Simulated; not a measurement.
# MnSe: magnetism under pressure and tension, part 2 of 3

At what volume does MnSe lose its moments? The runs shown use LAPW and crystal datasets. Companion runs by PAW are cited. Its runs: free moments (LAPW); volume scaled by 0.66 (LAPW); volume scaled by 1.1 (LAPW); volume scaled by 1.25 (LAPW and crystal datasets).

DFT PBE; a Materials Project cell. «Crystal datasets» are all-electron PAW datasets made for this crystal.

## 4. Volume scaled by 1.1, LAPW

Input file input.yaml:

```yaml
crystal:
  lattice:
    - [3.9839507024, 0.0, 0.0]
    - [-1.9919753512, 3.4502025157, 0.0]
    - [0.0, 0.0, 6.1652011166]
  atoms:
    - { symbol: Mn, position: [0.0, 0.0, 0.0], spin: 4.0 }
    - { symbol: Mn, position: [0.0, 0.0, 0.5], spin: 4.0 }
    - { symbol: Se, position: [0.6666666667, 0.3333333333, 0.25] }
    - { symbol: Se, position: [0.3333333333, 0.6666666667, 0.75] }
magnetization:
  spin_polarized: true
kpoints:
  mp_grid: { grid: [10, 10, 6] }
scf:
  occupations: { method: fermi_dirac, width: 0.05 }
hamiltonian:
  xc: pbe
  pseudopotentials: { kind: all_electron, lapw: { basis_error: 0.001 } }
output:
  forces: true
  stress: true
  eigenvalues: false
  populations: true
```

Launch:

```
$ dft run input.yaml --threads 2 --pin off --max-ram 6144MiB --backend cpu --events-out ev --progress --plain --runs-dir out
```

The log of the run:

```text
settings of this run that can trade accuracy for cost: output.eigenvalues: false. Do not mix this run's numbers with those of runs without the same settings; the input reference describes each key
Mn: projections on atomic orbitals take those of the free atom 1s2 2s2 2p6 3s2 3p6 3d5 4s2, of charge +0.00 (hamiltonian.pseudopotentials.projection_atoms)
Se: projections on atomic orbitals take those of the free atom 1s2 2s2 2p6 3s2 3p6 3d10 4s2 4p4, of charge +0.00 (hamiltonian.pseudopotentials.projection_atoms)
LAPW: plane waves up to 7.670 Å⁻¹, error target 1.0e-3 eV per atom; small_component_spin mean_spin; Mn in spheres of 1.414 Å, 15 of its electrons in bands, Dirac shells []; Se in spheres of 1.355 Å, 24 of its electrons in bands, Dirac shells []
Engine: dft
Pseudopotentials: kind: all_electron
Pseudopotential: Mn, LAPW, valence charge 15, Koelling and Harmon's equation, gaussian nucleus
Pseudopotential: Se, LAPW, valence charge 24, Koelling and Harmon's equation, gaussian nucleus
Functional definition: PBE
  parameter kappa = 0.804
  parameter beta = 0.06672455060314922
  exchange = pbe_x(kappa = kappa, mu = beta*pi^2/3)
  correlation = pbe_c(beta = beta)
Crystal: 4 atoms, lattice volume = 84.743 Å³
Basis set: ecut = 224.16580265931816 eV, 627 PW (Γ), exchange–correlation at level 2
Bands: 52, of which v1, the nominal top of the filled ones, is band 39 counted from 1 (38 counted from 0)
Symmetry: 24 space group operations
Space group: P63/mmc (ITA 194), of the structure as read, at distance tolerance 4.4e-5 Å
Magnetic group: BNS 194.263 (UNI 1493), of the structure as read, at distance tolerance 4.4e-5 Å
k-points: 56 of 600
Non-local potential: Mn, projectors of the file, none
Non-local potential: Se, projectors of the file, none
Initial density: superposition of atomic densities (chi_scale 0.1, normalization cell, long waves kept (reshape's long-wave potential 0.00 eV rms))
Starting moments: Σ|m| = 8 μB on 2 of 4 sites
Initial wavefunctions: plane waves of lowest kinetic energy (no species holds an atomic orbital)
Functional: x = pbe(κ = 0.804, μ = 0.2195149727645171), c = pbe(β = 0.06672455060314922)
iter 1 solved again at ethr=4.50e-4 eV; its pass at ethr=1.00e-1 eV (dr2=3.51e-1 eV) is discarded
SCF iter   1: F=—  HF=-195308.928175 eV  |F-HF|=—  |Δ(HF+E_count)|=         —  Δρ=1.73e-2 (↑1.44e-2 ↓1.73e-2)  dr2=3.52e-1  dr2_m=1.43e-1  M=9.420 μB ∫|m|=9.421 μB  β_m=0.30  ethr=4.50e-4  ⟨swp⟩=2.4  Hψ=37072  notcnv=0
Mixer restart at iter 1: flushing history
preconditioner: auto → Kerker (q_TF=auto, 2.691 Å⁻¹)  [metal: Δε(μ)=0.014 eV  Ē_g=9.089 eV  σ=0.050 eV  W_gap=0.07  n_scr=22 (ndim 8)  ℏωp=20.6 eV  f_vac=0.024  D(μ)=2.74/eV (n_scr^D=22)]
spin=Collinear: Kerker preconditioning applied to the charge; magnetization (m = ρ↑ − ρ↓) channel mixes plain (no charge-response kernel on spin).
SCF iter   2: F=—  HF=-195308.817298 eV  |F-HF|=—  |Δ(HF+E_count)|=   1.11e-1  Δρ=1.41e-2 (↑1.03e-2 ↓1.41e-2)  dr2=3.28e-1  dr2_m=7.41e-2  M=9.463 μB ∫|m|=9.463 μB  β_m=0.58  ethr=4.50e-4  ⟨swp⟩=2.0  Hψ=17483  notcnv=0
SCF iter   3: F=—  HF=-195308.841905 eV  |F-HF|=—  |Δ(HF+E_count)|=   2.46e-2  Δρ=3.78e-3 (↑2.74e-3 ↓3.78e-3)  dr2=5.39e-2  dr2_m=9.91e-4  M=9.230 μB ∫|m|=9.231 μB  β_m=0.45  ethr=4.21e-4  ⟨swp⟩=2.0  Hψ=17819  notcnv=0
SCF iter   4: F=—  HF=-195308.780292 eV  |F-HF|=—  |Δ(HF+E_count)|=   6.16e-2  Δρ=2.57e-3 (↑2.30e-3 ↓2.57e-3)  dr2=3.51e-2  dr2_m=2.06e-4  M=9.330 μB ∫|m|=9.331 μB  β_m=0.73  ethr=6.90e-5  ⟨swp⟩=2.6  Hψ=17931  notcnv=0
SCF iter   5: F=—  HF=-195308.795546 eV  |F-HF|=—  |Δ(HF+E_count)|=         —  Δρ=1.10e-3 (↑1.01e-3 ↓1.10e-3)  dr2=7.57e-3  dr2_m=4.96e-6  M=9.301 μB ∫|m|=9.303 μB  β_m=0.86  ethr=4.50e-5  ⟨swp⟩=2.0  Hψ=17073  notcnv=0
the basis was enlarged: its passes take 2.0 MiB over the memory plan, 2 of 2 planned eigensolver slots
iter 6 solved again at ethr=8.86e-7 eV; its pass at ethr=9.71e-6 eV (dr2=6.91e-4 eV) is discarded
SCF iter   6: F=—  HF=-195308.796558 eV  |F-HF|=—  |Δ(HF+E_count)|=   1.01e-3  Δρ=3.75e-4 (↑3.20e-4 ↓3.75e-4)  dr2=6.92e-4  dr2_m=1.02e-5  M=9.286 μB ∫|m|=9.288 μB  β_m=0.79  ethr=8.86e-7  ⟨swp⟩=2.0  Hψ=27945  notcnv=0
SCF iter   7: F=—  HF=-195308.796289 eV  |F-HF|=—  |Δ(HF+E_count)|=   2.69e-4  Δρ=1.75e-4 (↑1.72e-4 ↓1.75e-4)  dr2=1.57e-4  dr2_m=1.30e-6  M=9.278 μB ∫|m|=9.280 μB  β_m=0.79  ethr=8.86e-7  ⟨swp⟩=2.0  Hψ=16405  notcnv=0
SCF iter   8: F=—  HF=-195308.796428 eV  |F-HF|=—  |Δ(HF+E_count)|=   1.39e-4  Δρ=1.00e-4 (↑1.00e-4 ↓7.44e-5)  dr2=4.06e-5  dr2_m=9.21e-7  M=9.280 μB ∫|m|=9.282 μB  β_m=0.89  ethr=2.02e-7  ⟨swp⟩=3.0  Hψ=16905  notcnv=0
SCF iter   9: F=—  HF=-195308.796464 eV  |F-HF|=—  |Δ(HF+E_count)|=   3.60e-5  Δρ=3.53e-5 (↑2.14e-5 ↓3.53e-5)  dr2=5.75e-6  dr2_m=8.05e-8  M=9.281 μB ∫|m|=9.283 μB  β_m=0.95  ethr=5.20e-8  ⟨swp⟩=3.0  Hψ=17196  notcnv=0
SCF iter  10: F=—  HF=-195308.796465 eV  |F-HF|=—  |Δ(HF+E_count)|=   1.44e-6  Δρ=7.82e-6 (↑7.82e-6 ↓7.00e-6)  dr2=2.64e-7  dr2_m=2.54e-9  M=9.282 μB ∫|m|=9.284 μB  β_m=0.97  ethr=7.38e-9  ⟨swp⟩=2.9  Hψ=16850  notcnv=0
SCF iter  11: F=-195308.796465 eV  HF=-195308.796465 eV  |F-HF|=1.16e-10  |Δ(HF+E_count)|=   2.60e-8  Δρ=2.04e-6 (↑2.04e-6 ↓2.02e-6)  dr2=2.14e-8  dr2_m=7.02e-11  M=9.282 μB ∫|m|=9.284 μB  ethr=3.39e-10  ⟨swp⟩=3.0  Hψ=16827  notcnv=0
SCF 1 converged in 11 iterations: F = -195308.796465 eV  dr2 = 2.14e-8
WARN: an SCF from antiferromagnetic starting moments (-4.25, 4.25, 0.00, 0.00 Bohr magnetons, atom by atom) was not made, by what the run has read of turns of its moments that order reads lower: the deck asks for what bars it, or types moments that do (magnetization.spin_polarized, in the input reference, names some of the keys), or the run goes by scf.lower_state_search: light, the default, which as a rule tries one only behind a close that has lost an order of both signs, or on which an open d or half-filled 4f shell of a PAW file has lost a moment that was set nearer to Hund's than to what is left; or, under a Hubbard U, one that names an f shell that the input leaves bare beside given moments, or a larger moment for a shell of low spin that is given one. standard, with a start from the atoms, tries one behind each close (in a relaxation, ahead of its steps or at their end). To set out from that order, type those moments (crystal.atoms[].spin; where shells were raised to Hund's moment, beside crystal.symmetry.detect: false) under scf.lower_state_search: light. The bands of the close that named these starting moments, or of the one ahead of a search that led to it (under cold or Methfessel-Paxton smearing those of the Gaussian ahead of it) read a cost of -245.64 meV for the turn to them, carried on from a small turn (-245.64 by the pairs of d shells alone)
SCF converged after 11 iterations
Magnetization: 9.2823 μB (43.6412 up, 34.3588 down)
Absolute magnetization: 9.2841 μB (∫|ρ↑−ρ↓|)
Spin contamination: 0.0895 ħ² per cell (⟨S²⟩ above its minimum at these occupations)
Per-site moments (μB) at R_I (Å): [(4.366992089501062, 1.4139800648634655), (4.366992089501062, 1.4139800648634655), (0.11520915058732584, 1.3548152306425003), (0.11520915058732584, 1.3548152306425003)]
Free energy (F): -195308.796465 eV
Harris-Foulkes:  -195308.796465 eV  (|F-HF|=1.16e-10)
Internal energy: -195308.774190 eV  (E = F + TS)
E sigma→0 (E₀):  -195308.785327 eV
Entropy (-TS):   -0.022275 eV (-5.569 meV/atom)
Fermi energy:    10.586834 eV
--- Per-component energies (eV) ---
  E_band       = -3749.213062
  E_kinetic    = 199237.196922
  E_xc         = -7641.725468
  E_electrostatic = -386904.245643  (all electrons and nuclei)
  E_smearing   = -0.022275  (= −TS)
  E_closure    = 0.000000  (closes the sum)
  E_atoms      = -195281.816655  (free atoms, spherical and without spin; not in F)
  Σ components = -195308.796465   (vs F -195308.796465, Δ=0.00e0)
  Basis errors (estimates in eV, not in F): energy 3.9e-4 per atom: plane waves 3.5e-4 (1.9e-4 summed), levels above the bands 1.0e-61, relativity 1.9e-8, radial functions 4.7e-5, core shells 2.7e-10; eigenvalues (radial functions only) 2.1e-6; not estimated: angular momenta, meshes, grids; target (lapw.basis_error) 1.0e-3; muffin-tin radii Mn 1.414 Å, Se 1.355 Å
--- Forces (eV/Å), atoms counted from 1 ---
  atom   1  Mn     0.00000000    -0.00000000     0.00000000
  atom   2  Mn     0.00000000     0.00000000     0.00000000
  atom   3  Se     0.00000000     0.00000000     0.00000000
  atom   4  Se    -0.00000000    -0.00000000     0.00000000
  max |Σ_I F_I| component: 1.32e-31 eV/Å
--- Stress (GPa, compression-positive) ---
       -4.719026      -0.000000       0.000000
        0.000000      -4.719026       0.000000
        0.000000       0.000000      -3.000256
  P = ⅓ Tr σ = -4.1461 GPa (-41.461 kbar)
--- Löwdin populations: 4 sites ---
  site symbol       q [e]    m [muB]
     0     Mn     24.0428     4.4444
     1     Mn     24.0428     4.4444
     2     Se     34.8048     0.1617
     3     Se     34.8048     0.1617
  spilling = 0.002583 (of n_electrons = 118.000000)
settings of this run that can trade accuracy for cost: output.eigenvalues: false. Do not mix this run's numbers with those of runs without the same settings; the input reference describes each key
```

Caution: the run may have ended on a state that is not the lowest.

Wall time 54 s (2 threads of Arm Neoverse V2, shared host); peak memory 0.86 GiB.

Result: total moment 9.28 μB; site moments Mn1 4.37, Mn2 4.37, Se3 0.12, Se4 0.12 μB; pressure -4.15 GPa.

## 5. Volume scaled by 1.25, LAPW

Edit input.yaml of step 4 so:

```diff
@@ -2,5 +2,5 @@
   lattice:
-    - [3.9839507024, 0.0, 0.0]
-    - [-1.9919753512, 3.4502025157, 0.0]
-    - [0.0, 0.0, 6.1652011166]
+    - [4.157380089, 0.0, 0.0]
+    - [-2.0786900445, 3.6003967703, 0.0]
+    - [0.0, 0.0, 6.4335847208]
   atoms:
```

Launch:

```
$ dft run input.yaml --threads 2 --pin off --max-ram 6144MiB --backend cpu --events-out ev --progress --plain --runs-dir out
```

The log of the run:

```text
settings of this run that can trade accuracy for cost: output.eigenvalues: false. Do not mix this run's numbers with those of runs without the same settings; the input reference describes each key
Mn: projections on atomic orbitals take those of the free atom 1s2 2s2 2p6 3s2 3p6 3d5 4s2, of charge +0.00 (hamiltonian.pseudopotentials.projection_atoms)
Se: projections on atomic orbitals take those of the free atom 1s2 2s2 2p6 3s2 3p6 3d10 4s2 4p4, of charge +0.00 (hamiltonian.pseudopotentials.projection_atoms)
LAPW: plane waves up to 7.255 Å⁻¹, error target 1.0e-3 eV per atom; small_component_spin mean_spin; Mn in spheres of 1.482 Å, 15 of its electrons in bands, Dirac shells []; Se in spheres of 1.407 Å, 24 of its electrons in bands, Dirac shells []
[... 9 set-up lines as earlier in the session ...]
Crystal: 4 atoms, lattice volume = 96.299 Å³
Basis set: ecut = 200.52914352058383 eV, 627 PW (Γ), exchange–correlation at level 2
Bands: 52, of which v1, the nominal top of the filled ones, is band 39 counted from 1 (38 counted from 0)
[... 1 set-up line as earlier in the session ...]
Space group: P63/mmc (ITA 194), of the structure as read, at distance tolerance 4.6e-5 Å
Magnetic group: BNS 194.263 (UNI 1493), of the structure as read, at distance tolerance 4.6e-5 Å
k-points: 56 of 600
[... 3 set-up lines as earlier in the session ...]
Starting moments: Σ|m| = 8 μB on 2 of 4 sites
[... 2 set-up lines as earlier in the session ...]
iter 1 solved again at ethr=9.10e-4 eV; its pass at ethr=1.00e-1 eV (dr2=7.10e-1 eV) is discarded
SCF iter   1: F=—  HF=-195308.683868 eV  |F-HF|=—  |Δ(HF+E_count)|=         —  Δρ=2.15e-2 (↑1.55e-2 ↓2.15e-2)  dr2=7.11e-1  dr2_m=2.26e-1  M=9.959 μB ∫|m|=9.959 μB  β_m=0.30  ethr=9.10e-4  ⟨swp⟩=2.0  Hψ=36715  notcnv=0
Mixer restart at iter 1: flushing history
preconditioner: auto → Kerker (q_TF=auto, 2.634 Å⁻¹)  [metal: Δε(μ)=0.011 eV  Ē_g=8.614 eV  σ=0.050 eV  W_gap=0.05  n_scr=34 (ndim 8)  ℏωp=19.3 eV  f_vac=0.047  D(μ)=0.56/eV (n_scr^D=2)]
spin=Collinear: Kerker preconditioning applied to the charge; magnetization (m = ρ↑ − ρ↓) channel mixes plain (no charge-response kernel on spin).
SCF iter   2: F=—  HF=-195308.450874 eV  |F-HF|=—  |Δ(HF+E_count)|=   2.33e-1  Δρ=1.63e-2 (↑1.09e-2 ↓1.63e-2)  dr2=5.29e-1  dr2_m=1.10e-1  M=9.960 μB ∫|m|=9.960 μB  β_m=0.60  ethr=9.10e-4  ⟨swp⟩=2.0  Hψ=17535  notcnv=0
iter 3 solved again at ethr=2.81e-5 eV; its pass at ethr=6.79e-4 eV (dr2=2.19e-2 eV) is discarded
SCF iter   3: F=—  HF=-195308.381018 eV  |F-HF|=—  |Δ(HF+E_count)|=   6.99e-2  Δρ=2.30e-3 (↑2.13e-3 ↓2.30e-3)  dr2=2.19e-2  dr2_m=4.37e-4  M=9.848 μB ∫|m|=9.849 μB  β_m=0.47  ethr=2.81e-5  ⟨swp⟩=2.0  Hψ=29011  notcnv=0
SCF iter   4: F=—  HF=-195308.339157 eV  |F-HF|=—  |Δ(HF+E_count)|=         —  Δρ=2.33e-3 (↑2.33e-3 ↓2.22e-3)  dr2=3.91e-2  dr2_m=1.08e-4  M=9.894 μB ∫|m|=9.895 μB  β_m=0.47  ethr=2.81e-5  ⟨swp⟩=2.8  Hψ=18113  notcnv=0
Mixer restart at iter 4: flushing history
the basis was enlarged: its passes take 1.8 MiB over the memory plan, 2 of 2 planned eigensolver slots
SCF iter   5: F=—  HF=-195308.351169 eV  |F-HF|=—  |Δ(HF+E_count)|=   1.20e-2  Δρ=1.89e-3 (↑1.89e-3 ↓1.78e-3)  dr2=2.71e-2  dr2_m=4.86e-5  M=9.893 μB ∫|m|=9.893 μB  β_m=0.74  ethr=2.81e-5  ⟨swp⟩=2.0  Hψ=16333  notcnv=0
SCF iter   6: F=—  HF=-195308.364003 eV  |F-HF|=—  |Δ(HF+E_count)|=   1.28e-2  Δρ=6.66e-4 (↑6.66e-4 ↓6.23e-4)  dr2=3.43e-3  dr2_m=5.38e-6  M=9.885 μB ∫|m|=9.885 μB  β_m=0.67  ethr=2.81e-5  ⟨swp⟩=2.5  Hψ=17211  notcnv=0
SCF iter   7: F=—  HF=-195308.365001 eV  |F-HF|=—  |Δ(HF+E_count)|=   9.98e-4  Δρ=4.65e-4 (↑3.64e-4 ↓4.65e-4)  dr2=1.55e-3  dr2_m=3.68e-6  M=9.889 μB ∫|m|=9.890 μB  β_m=0.63  ethr=4.40e-6  ⟨swp⟩=2.5  Hψ=16710  notcnv=0
SCF iter   8: F=—  HF=-195308.365421 eV  |F-HF|=—  |Δ(HF+E_count)|=   4.20e-4  Δρ=1.79e-4 (↑1.35e-4 ↓1.79e-4)  dr2=1.91e-4  dr2_m=1.05e-6  M=9.888 μB ∫|m|=9.889 μB  β_m=0.82  ethr=1.98e-6  ⟨swp⟩=2.0  Hψ=16548  notcnv=0
SCF iter   9: F=—  HF=-195308.365612 eV  |F-HF|=—  |Δ(HF+E_count)|=   1.92e-4  Δρ=2.47e-5 (↑2.31e-5 ↓2.47e-5)  dr2=2.77e-6  dr2_m=4.95e-9  M=9.889 μB ∫|m|=9.889 μB  β_m=0.77  ethr=2.45e-7  ⟨swp⟩=3.0  Hψ=17009  notcnv=0
SCF iter  10: F=—  HF=-195308.365616 eV  |F-HF|=—  |Δ(HF+E_count)|=   3.29e-6  Δρ=1.49e-5 (↑1.43e-5 ↓1.49e-5)  dr2=1.10e-6  dr2_m=5.12e-9  M=9.889 μB ∫|m|=9.890 μB  β_m=0.69  ethr=3.55e-9  ⟨swp⟩=3.0  Hψ=17249  notcnv=0
SCF iter  11: F=—  HF=-195308.365617 eV  |F-HF|=—  |Δ(HF+E_count)|=   1.12e-6  Δρ=8.20e-6 (↑7.83e-6 ↓8.20e-6)  dr2=3.90e-7  dr2_m=3.84e-10  M=9.889 μB ∫|m|=9.890 μB  β_m=0.84  ethr=1.41e-9  ⟨swp⟩=3.0  Hψ=17121  notcnv=0
SCF iter  12: F=-195308.365618 eV  HF=-195308.365618 eV  |F-HF|=3.51e-8  |Δ(HF+E_count)|=   7.29e-7  Δρ=3.23e-6 (↑2.21e-6 ↓3.23e-6)  dr2=6.31e-8  dr2_m=6.04e-10  M=9.889 μB ∫|m|=9.890 μB  ethr=5.00e-10  ⟨swp⟩=3.0  Hψ=17625  notcnv=0
SCF 1 converged in 12 iterations: F = -195308.365618 eV  dr2 = 6.31e-8
WARN: an SCF from antiferromagnetic starting moments (-4.48, 4.48, 0.00, 0.00 Bohr magnetons, atom by atom) was not made, by what the run has read of turns of its moments that order reads lower: the deck asks for what bars it, or types moments that do (magnetization.spin_polarized, in the input reference, names some of the keys), or the run goes by scf.lower_state_search: light, the default, which as a rule tries one only behind a close that has lost an order of both signs, or on which an open d or half-filled 4f shell of a PAW file has lost a moment that was set nearer to Hund's than to what is left; or, under a Hubbard U, one that names an f shell that the input leaves bare beside given moments, or a larger moment for a shell of low spin that is given one. standard, with a start from the atoms, tries one behind each close (in a relaxation, ahead of its steps or at their end). To set out from that order, type those moments (crystal.atoms[].spin; where shells were raised to Hund's moment, beside crystal.symmetry.detect: false) under scf.lower_state_search: light. The bands of the close that named these starting moments, or of the one ahead of a search that led to it (under cold or Methfessel-Paxton smearing those of the Gaussian ahead of it) read a cost of -375.22 meV for the turn to them, carried on from a small turn (-375.22 by the pairs of d shells alone)
SCF converged after 12 iterations
Magnetization: 9.8891 μB (43.9446 up, 34.0554 down)
Absolute magnetization: 9.8897 μB (∫|ρ↑−ρ↓|)
Spin contamination: 0.0392 ħ² per cell (⟨S²⟩ above its minimum at these occupations)
Per-site moments (μB) at R_I (Å): [(4.622638574254745, 1.4820579758626662), (4.622638574254745, 1.4820579758626662), (0.1636361074872852, 1.407268547490474), (0.1636361074872852, 1.407268547490474)]
Free energy (F): -195308.365618 eV
Harris-Foulkes:  -195308.365618 eV  (|F-HF|=3.51e-8)
Internal energy: -195308.355727 eV  (E = F + TS)
E sigma→0 (E₀):  -195308.360672 eV
Entropy (-TS):   -0.009890 eV (-2.473 meV/atom)
Fermi energy:    8.705378 eV
--- Per-component energies (eV) ---
  E_band       = -3878.502516
  E_kinetic    = 199229.981918
  E_xc         = -7639.751361
  E_electrostatic = -386898.586284  (all electrons and nuclei)
  E_smearing   = -0.009890  (= −TS)
  E_closure    = 0.000000  (closes the sum)
  E_atoms      = -195281.816655  (free atoms, spherical and without spin; not in F)
  Σ components = -195308.365618   (vs F -195308.365618, Δ=0.00e0)
  Basis errors (estimates in eV, not in F): energy 4.1e-4 per atom: plane waves 3.5e-4 (1.9e-4 summed), levels above the bands 3.9e-58, relativity 4.2e-8, radial functions 5.2e-5, core shells 3.6e-10; eigenvalues (radial functions only) 4.5e-6; not estimated: angular momenta, meshes, grids; target (lapw.basis_error) 1.0e-3; muffin-tin radii Mn 1.482 Å, Se 1.407 Å
--- Forces (eV/Å), atoms counted from 1 ---
  atom   1  Mn    -0.00000000     0.00000000     0.00000000
  atom   2  Mn     0.00000000     0.00000000     0.00000000
  atom   3  Se     0.00000000     0.00000000     0.00000000
  atom   4  Se     0.00000000    -0.00000000     0.00000000
  max |Σ_I F_I| component: 4.63e-18 eV/Å
--- Stress (GPa, compression-positive) ---
       -8.767308       0.000000       0.000000
        0.000000      -8.767308       0.000000
        0.000000       0.000000      -5.520421
  P = ⅓ Tr σ = -7.6850 GPa (-76.850 kbar)
--- Löwdin populations: 4 sites ---
  site symbol       q [e]    m [muB]
     0     Mn     23.9642     4.6833
     1     Mn     23.9642     4.6833
     2     Se     34.8904     0.2207
     3     Se     34.8904     0.2207
  spilling = 0.002465 (of n_electrons = 118.000000)
settings of this run that can trade accuracy for cost: output.eigenvalues: false. Do not mix this run's numbers with those of runs without the same settings; the input reference describes each key
```

Caution: the run may have ended on a state that is not the lowest.

It took 54 s on 2 threads of Arm Neoverse V2, shared host; peak memory 0.84 GiB.

In short: total moment 9.89 μB; site moments Mn1 4.62, Mn2 4.62, Se3 0.16, Se4 0.16 μB; pressure -7.69 GPa.

[end of part 2 of 3]
